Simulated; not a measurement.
# KCo2As2 (I4/mmm): band structure with PBE

Aim: the band structure of KCo2As2 with PBE.

Everything below comes from runs of the program. Logs are shortened: lines on timing, memory, paths and dates and some standing lists are left out, and cuts for length are marked.

## Step 1: The crystal as given

The structure is tetragonal, space group I4/mmm (No. 139). Conventional cell: a = 3.740 Å, b = 3.740 Å, c = 13.640 Å, α = 90.00°, β = 90.00°, γ = 90.00°. Around As (site symmetry 4mm) lie 4 Co at 2.29 Å. Around Co (site symmetry -4m2) lie 4 As at 2.29 Å. K (site symmetry 4/mmm) has 8 As at 3.37 Å and 4 K at 3.74 Å as nearest neighbours.

The cell is a database's computed one.

## Step 2: Band structure, PBE, collinear spin, ferromagnetic start

File input.yaml:

```yaml
crystal:
  lattice:
    - [-1.8699690938, 1.8699690938, 6.8199068568]
    - [1.8699690938, -1.8699690938, 6.8199068568]
    - [1.8699690938, 1.8699690938, -6.8199068568]
  atoms:
    - { symbol: As, position: [0.65345014, 0.65345014, 0.0] }
    - { symbol: As, position: [0.34654986, 0.34654986, 0.0] }
    - { symbol: Co, position: [0.25, 0.75, 0.5], spin: 2.0 }
    - { symbol: Co, position: [0.75, 0.25, 0.5], spin: 2.0 }
    - { symbol: K, position: [0.0, 0.0, 0.0] }
hamiltonian:
  xc: pbe
  pseudopotentials: { kind: paw }
magnetization:
  spin_polarized: true
kpoints:
  mp_grid: { grid: [10, 10, 10] }
  band_path:
    path:
      - [[0.0, 0.0, 0.0], [0.0, 0.0, 0.5], [-0.0375908352, 0.0375908352, 0.5], [-0.2687954176, 0.2687954176, 0.2687954176], [0.0, 0.0, 0.0], [0.5, 0.5, -0.5], [0.2687954176, 0.7312045824, -0.2687954176], [0.0, 0.5, 0.0], [0.25, 0.25, 0.25], [0.5, 0.5, -0.0375908352], [0.5, 0.5, -0.5]]
      - [[0.0, 0.0, 0.5], [0.25, 0.25, 0.25]]
    npoints: 14
scf:
  occupations: { method: fermi_dirac, width: 0.05 }
  n_extra_bands: 12
output:
  forces: true
  stress: true
  eigenvalues: true
  fatbands: false
```

Potentials or basis: built-in PAW.

The run is started by

```bash
dft run input.yaml --threads 2 --pin off --max-ram 5632MiB --backend cpu --events-out ev --progress --plain --runs-dir out
```

Log:

```text
Warning: RAYON_NUM_THREADS=2 ignored (pool sized by the plan → 2); use --threads N
basis.fft_grid_basis auto: the FFT boxes are laid along the combinations [[1, 0, 1], [0, 1, 1], [0, 0, 1]] of the cell's own vectors, 3.740, 3.740 and 7.315 Å long. The dense box has 25×25×50 points. Along the cell's own vectors, as sized, it would have 50×50×50, 4.00 times as many. Of the 16 symmetry operations that the crystal satisfies within crystal.symmetry.tolerance (time reversal apart; of a slab, those that keep its plane) the dense box along the cell's own vectors carries 16, and the one as laid loses 12 of those. basis.fft_grid_basis: typed keeps the cell's own vectors: state it where this run's energies or levels are differenced outside the engine with another run's, or held beside a run that keeps those vectors.
scf.n_extra_bands = 12 over 37 filled bands (N_el = 73.0): the run solves 49 bands
Engine: dft, x86_64-unknown-linux-gnu
Pseudopotentials: kind: paw
Pseudopotential: As, paw, valence charge 15, recommended cutoff 420 eV (normal), As.paw
Pseudopotential: Co, paw, valence charge 17, recommended cutoff 420 eV (normal), Co.paw
Pseudopotential: K, paw, valence charge 9, recommended cutoff 420 eV (normal), K.paw
Functional definition: PBE
  parameter kappa = 0.804
  parameter beta = 0.06672455060314922
  exchange = pbe_x(kappa = kappa, mu = beta*pi^2/3)
  correlation = pbe_c(beta = beta)
Crystal: 5 atoms, lattice volume = 95.391 Å³
Basis set: ecut = 420 eV, 1875 PW (Γ), FFT grids on a1+a3, a2+a3, a3, exchange–correlation on 50×50×100 points (8 copies of the dense FFT grid, shifted against one another)
Bands: 49, of which v1, the nominal top of the filled ones, is band 37 counted from 1 (36 counted from 0)
Symmetry: 16 space group operations
Space group: I4/mmm (ITA 139), of the structure as read, at distance tolerance 4.6e-5 Å
Magnetic group: BNS 139.531 (UNI 1191), of the structure as read, at distance tolerance 4.6e-5 Å
k-points: 102 of 1000
Non-local potential: As, projectors of the file, l = 0: 2, l = 1: 2, l = 2: 3, l = 3: 1
Non-local potential: Co, projectors of the file, l = 0: 3, l = 1: 2, l = 2: 3, l = 3: 1
Non-local potential: K, projectors of the file, l = 0: 3, l = 1: 2, l = 2: 2
PAW form: soft (Blöchl's): semilocal exchange-correlation on the pseudo side does not see the compensation charge
PAW one-centre angular grid: As, 590 points (default); XC on 64 Gauss nodes
PAW one-centre angular grid: Co, 590 points (default); XC on 64 Gauss nodes
PAW one-centre angular grid: K, 110 points (default); XC on 64 Gauss nodes
Initial density: superposition of atomic densities (chi_scale 0.1, normalization cell, long waves kept (reshape's long-wave potential 0.07 eV rms))
Starting moments: Σ|m| = 4 μB on 2 of 5 sites
Initial wavefunctions: pseudopotential atomic-orbital guess
[... 23 lines left out ...]
NSCF: frozen V_eff on 156 k-points
SCF converged after 15 iterations
Magnetization: -0.0000 μB (36.5000 up, 36.5000 down)
Absolute magnetization: 0.0000 μB (∫|ρ↑−ρ↓|, with the PAW one-centre terms)
Spin contamination: 0.0000 ħ² per cell (⟨S²⟩ above its minimum at these occupations)
Per-site moments (μB) at R_I (Å): [(5.7415213370252177e-8, 0.9434505579976264), (5.741521326361415e-8, 0.9434505579976266), (-5.07813869986425e-7, 0.9434505579976264), (-5.078138694869925e-7, 0.9434505579976264), (5.131623236046673e-10, 1.3911924967173448)]
Free energy (F): -21504.342848 eV
Harris-Foulkes:  -21504.342848 eV  (|F-HF|=2.59e-8)
Internal energy: -21504.324123 eV  (E = F + TS)
E sigma→0 (E₀):  -21504.333485 eV
Entropy (-TS):   -0.018726 eV (-3.745 meV/atom)
Fermi energy:    10.986779 eV
--- Per-component energies (eV) ---
  E_band       = -1255.381543
  E_kinetic    = 1376.132033
  E_local      = -15135.128838  (includes V_loc(G=0)·N_el)
  E_nonlocal   = -413.293106
  E_hartree    = 7103.131928
  E_xc         = -613.767802
  E_vxc        = -736.798562  (∫ρ·V_xc dr)
  E_paw        = -7488.262912  (= ΣΔE_a)
  E_vpaw       = -552.535369  (= ΣTr[D̂ρ^β])
  E_aug_tail   = 0.000205  (compensation charges beyond the density's cutoff)
  E_ewald      = -6333.135630
  E_smearing   = -0.018726  (= −TS)
  E_closure    = -0.000000  (closes the sum)
  Σ components = -21504.342848   (vs F -21504.342848, Δ=0.00e0)
--- Forces (eV/Å), atoms counted from 1 ---
  atom   1  As     0.00000000     0.00000000    -0.41100593
  atom   2  As     0.00000000     0.00000000     0.41100593
  atom   3  Co     0.00000000    -0.00000000     0.00000000
  atom   4  Co    -0.00000000    -0.00000000     0.00000000
  atom   5  K     -0.00000000     0.00000000     0.00000000
  max |Σ_I F_I| component: 1.67e-16 eV/Å
--- Stress (GPa, compression-positive) ---
        3.082610       0.000000       0.000000
        0.000000       3.082610       0.000000
       -0.000000      -0.000000       2.671520
  P = ⅓ Tr σ = 2.9456 GPa (29.456 kbar)
--- Band table (eV; the first three rows and the last of 204) ---
  k-point 0 ↑: bands = ["-84.1039", "-84.0865", "-47.5190", "-47.5190", "-47.4325", "-47.4325", "-47.2901", "-47.2707", "-24.6758", "-24.6731", "-24.6595", "-24.6595", "-24.6591", "-24.6588", "-24.6588", "-24.6576", "-24.6394", "-24.6393", "-20.0803", "-3.6623", "-3.4884", "-3.4884", "-1.8772", "-0.1563", "5.6249", "6.5496", "7.2175", "7.2175", "7.8019", "8.3694", "8.3694", "9.5818", "9.6199", "10.1186", "10.5876", "10.5876", "10.7813", "12.7615", "13.6384", "13.6384", "14.1792", "14.2845", "15.7416", "15.7788", "16.3595", "17.5821", "17.5821", "18.7160", "18.8433"]
  k-point 1 ↑: bands = ["-84.1031", "-84.0873", "-47.5201", "-47.5100", "-47.4418", "-47.4317", "-47.2892", "-47.2716", "-24.6753", "-24.6728", "-24.6598", "-24.6595", "-24.6594", "-24.6590", "-24.6588", "-24.6578", "-24.6392", "-24.6392", "-20.0753", "-3.6403", "-3.5373", "-3.5156", "-1.7087", "-0.1433", "5.7989", "6.6350", "6.9932", "7.2721", "7.9126", "7.9636", "8.3056", "9.5695", "9.6457", "10.0177", "10.1510", "10.2774", "11.0798", "12.7378", "12.7593", "12.8100", "15.1653", "15.1922", "16.0166", "16.3345", "17.1045", "17.2971", "18.0391", "18.4503", "18.9817"]
  k-point 2 ↑: bands = ["-84.1009", "-84.0894", "-47.5228", "-47.4864", "-47.4663", "-47.4296", "-47.2866", "-47.2739", "-24.6739", "-24.6721", "-24.6606", "-24.6604", "-24.6594", "-24.6592", "-24.6589", "-24.6582", "-24.6387", "-24.6386", "-20.0623", "-3.6357", "-3.5880", "-3.5863", "-1.2663", "-0.0983", "6.0972", "6.6807", "6.8906", "7.0587", "7.4151", "8.1449", "8.1585", "9.4222", "9.6159", "9.6963", "9.7859", "9.8304", "11.2085", "11.7818", "12.1836", "12.4965", "15.8537", "16.1282", "16.4173", "16.7212", "17.0122", "17.1940", "17.9853", "18.9439", "19.1717"]
  k-point 101 ↓: bands = ["-84.1040", "-84.0865", "-47.5190", "-47.5190", "-47.4325", "-47.4325", "-47.2902", "-47.2707", "-24.6758", "-24.6731", "-24.6596", "-24.6596", "-24.6591", "-24.6587", "-24.6587", "-24.6576", "-24.6397", "-24.6390", "-20.0803", "-3.7185", "-3.4883", "-3.4883", "-1.6256", "-0.4271", "6.0808", "6.3106", "7.2000", "7.2000", "7.8020", "8.3866", "8.3866", "9.5576", "10.1188", "10.3796", "10.5641", "10.6253", "10.6253", "10.7813", "13.5548", "13.5548", "14.4699", "14.9832", "16.0164", "16.7592", "16.9224", "17.6195", "18.4829", "18.4829", "18.6241"]
```

bands.tsv:

```text
[... 178 lines left out ...]
```

It took 20 s on 2 threads of AMD EPYC 9R45 (Zen 5), shared host; peak memory 0.93 GiB.

What came out:

```yaml
Free_energy: -21504.3428 eV
Pressure: 2.9 GPa
Largest_force: 0.411 eV/Å
Band_gap_on_the_k_mesh: none (metal or under the smearing width)
Net_moment: 0.00 μB per cell
Absolute_moment: 0.00 μB per cell
```

Forces on the atoms (eV/Å):
```
As   0.000  0.000 -0.411
As   0.000  0.000  0.411
Co   0.000  0.000  0.000
Co   0.000  0.000  0.000
K    0.000  0.000  0.000
```

Levels at the corners of the path, in eV from the Fermi level:
Spin up:
```tsv
point	band 35	band 36	band 37	band 38	band 39	band 40
Γ	-0.40	-0.40	-0.21	1.77	2.65	2.65
X	-1.23	-1.16	-1.10	-1.10	0.21	0.23
Y	-1.29	-1.11	-1.08	-1.01	0.23	0.25
S	-1.52	-1.33	0.45	1.08	1.59	2.13
Γ	-0.40	-0.40	-0.21	1.77	2.65	2.65
Z	-0.42	-0.36	-0.36	-0.21	2.57	2.57
S1	-1.52	-1.33	0.45	1.08	1.59	2.13
N	-1.50	-1.40	0.69	0.69	1.71	1.98
P	-1.19	-1.19	-1.10	-1.10	0.22	0.22
Y1	-1.29	-1.11	-1.08	-1.01	0.23	0.25
Z	-0.42	-0.36	-0.36	-0.21	2.57	2.57
X	-1.23	-1.16	-1.10	-1.10	0.21	0.23
P	-1.19	-1.19	-1.10	-1.10	0.22	0.22
```
Spin down:
```
point  band 34  band 35  band 36  band 37  band 38  band 39  band 40  band 41
    Γ    -0.87    -0.40    -0.40    -0.21     1.77     2.65     2.65     3.19
    X    -1.98    -1.23    -1.16    -1.10    -1.10     0.21     0.23     3.78
    Y    -1.92    -1.29    -1.11    -1.08    -1.01     0.23     0.25     3.84
    S    -1.69    -1.52    -1.33     0.45     1.08     1.59     2.13     3.10
    Γ    -0.87    -0.40    -0.40    -0.21     1.77     2.65     2.65     3.19
    Z    -0.61    -0.42    -0.36    -0.36    -0.21     2.57     2.57     3.48
   S1    -1.69    -1.52    -1.33     0.45     1.08     1.59     2.13     3.10
    N    -1.74    -1.50    -1.40     0.69     0.69     1.71     1.98     3.57
    P    -1.98    -1.19    -1.19    -1.10    -1.10     0.22     0.22     4.25
   Y1    -1.92    -1.29    -1.11    -1.08    -1.01     0.23     0.25     3.84
    Z    -0.61    -0.42    -0.36    -0.36    -0.21     2.57     2.57     3.48
    X    -1.98    -1.23    -1.16    -1.10    -1.10     0.21     0.23     3.78
    P    -1.98    -1.19    -1.19    -1.10    -1.10     0.22     0.22     4.25
```

Caveat: the starting moments collapsed, and a magnetic state may lie lower; the starting moments weren't kept.
